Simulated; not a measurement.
Geometry optimisation, DFT LDA, scalar-relativistic, plane waves, PAW.

The input (input.yaml):

```yaml
accuracy: low
crystal:
  lattice:
    - [5.368355, 0.0, 0.0]
    - [-2.684177, 9.108481, 0.0]
    - [0.0, 0.0, 17.488717]
  atoms:
    - { symbol: Ta, position: [0.0, 0.0, 0.0571797] }
    - { symbol: Ga, position: [0.6575658, 0.8151316, 0.1671784] }
    - { symbol: Ga, position: [0.1575658, 0.8151316, 0.1671784] }
    - { symbol: Ga, position: [0.5, 0.0, 0.0571797] }
    - { symbol: Ta, position: [0.2717105, 0.5434211, 0.1305122] }
    - { symbol: Ga, position: [0.3858553, 0.2717105, 0.093846] }
    - { symbol: Ga, position: [0.8858553, 0.2717105, 0.093846] }
    - { symbol: Ga, position: [0.7717105, 0.5434211, 0.1305122] }
    - { symbol: Ta, position: [0.5434211, 0.0868421, 0.2038446] }
    - { symbol: Ga, position: [0.2009869, 0.9019737, 0.3138433] }
    - { symbol: Ga, position: [0.7009869, 0.9019737, 0.3138433] }
    - { symbol: Ga, position: [0.0434211, 0.0868421, 0.2038446] }
    - { symbol: Ta, position: [0.8151316, 0.6302632, 0.2771771] }
    - { symbol: Ga, position: [0.9292763, 0.3585527, 0.2405109] }
    - { symbol: Ga, position: [0.4292763, 0.3585527, 0.2405109] }
    - { symbol: Ga, position: [0.3151316, 0.6302632, 0.2771771] }
basis:
  ecutwfc: 420.0
kpoints:
  mp_grid: { grid: [2, 1, 1] }
hamiltonian:
  xc: lda
scf:
  occupations: { method: fermi_dirac, width: 0.15 }
  lower_state_search: "off"
relax:
  f_tol: 0.08
  max_steps: 25
  adjacent_minimum: "off"
  constraints: [{ sites: [0, 3] }]
```

Run as:

```bash
$ dft run input.yaml --threads 2 --pin off --max-ram 5120MiB --backend cpu --events-out ev --progress --plain --runs-dir out
```

Where does it end, and by what steps?

It converged. Limits of this set-up: coarse k mesh, thin slab, slab without dipole correction, a typed lattice constant that wasn't relaxed here, low accuracy level. After 24 steps the energy has fallen by 4.052 eV; Ga11 moved furthest, 2.55 Å. Parted: Ga2–Ta9 (2.89 → 3.99 Å), Ga3–Ta9 (2.89 → 4.55 Å), Ga3–Ga10 (2.68 → 3.40 Å), Ga6–Ga15 (2.68 → 3.81 Å), Ga7–Ga14 (2.68 → 4.03 Å). Joined: Ta1–Ga11 (4.77 → 2.90 Å), Ga3–Ga11 (3.80 → 2.91 Å), Ga4–Ga12 (3.80 → 2.75 Å), Ga8–Ga16 (3.80 → 2.92 Å).

```
step  energy less start (eV)  largest force component (eV/Å)  accepted
   0                  0.0000                           0.950       yes
   1                 -1.0551                           0.716       yes
   2                 -1.6488                           0.437       yes
   3                 -1.9743                           0.390       yes
   4                 -2.1973                           0.261       yes
   5                 -2.3652                           0.184       yes
   6                 -2.5078                           0.191       yes
   7                 -2.6169                           0.296       yes
   8                 -2.7237                           0.171       yes
   9                 -2.8271                           0.236       yes
  10                 -2.9323                           0.189       yes
  11                 -3.0404                           0.165       yes
  12                 -3.1359                           0.147       yes
  13                 -3.2406                           0.179       yes
  14                 -3.3684                           0.198       yes
  15                 -3.5314                           0.189       yes
  16                 -3.6561                           0.172       yes
  17                 -3.7258                           0.144       yes
  18                 -3.7639                           0.180       yes
  19                 -3.8549                           0.305       yes
  20                 -3.9454                           0.502       yes
  21                 -4.0224                           0.159       yes
  22                 -4.0330                           0.161       yes
  23                 -4.0293                           0.249        no
  24                 -4.0525                           0.036       yes
```

```xyz
16
Lattice="5.3684 0.0000 0.0000 -2.6842 9.1085 0.0000 0.0000 0.0000 17.4887" Properties=species:S:1:pos:R:3
Ta 0.000 0.000 1.000
Ga 1.313 6.746 0.876
Ga -1.349 6.750 1.032
Ga 2.684 0.000 1.000
Ta -0.098 4.469 1.465
Ga 1.355 2.296 0.521
Ga 3.947 2.220 0.519
Ga 2.615 4.419 1.280
Ta 4.331 0.881 3.174
Ga 0.236 7.768 3.865
Ga 2.917 7.725 3.541
Ga 1.614 0.985 3.333
Ta 4.271 5.417 3.639
Ga 5.674 3.183 4.030
Ga 2.898 3.115 3.910
Ga 1.527 5.428 3.792
```

Whether the end is a true minimum wasn't checked by a vibrational analysis.

Time of the run: 2.4 min on 2 threads of Arm Neoverse V2 (shared host), peak memory 1.3 GiB.
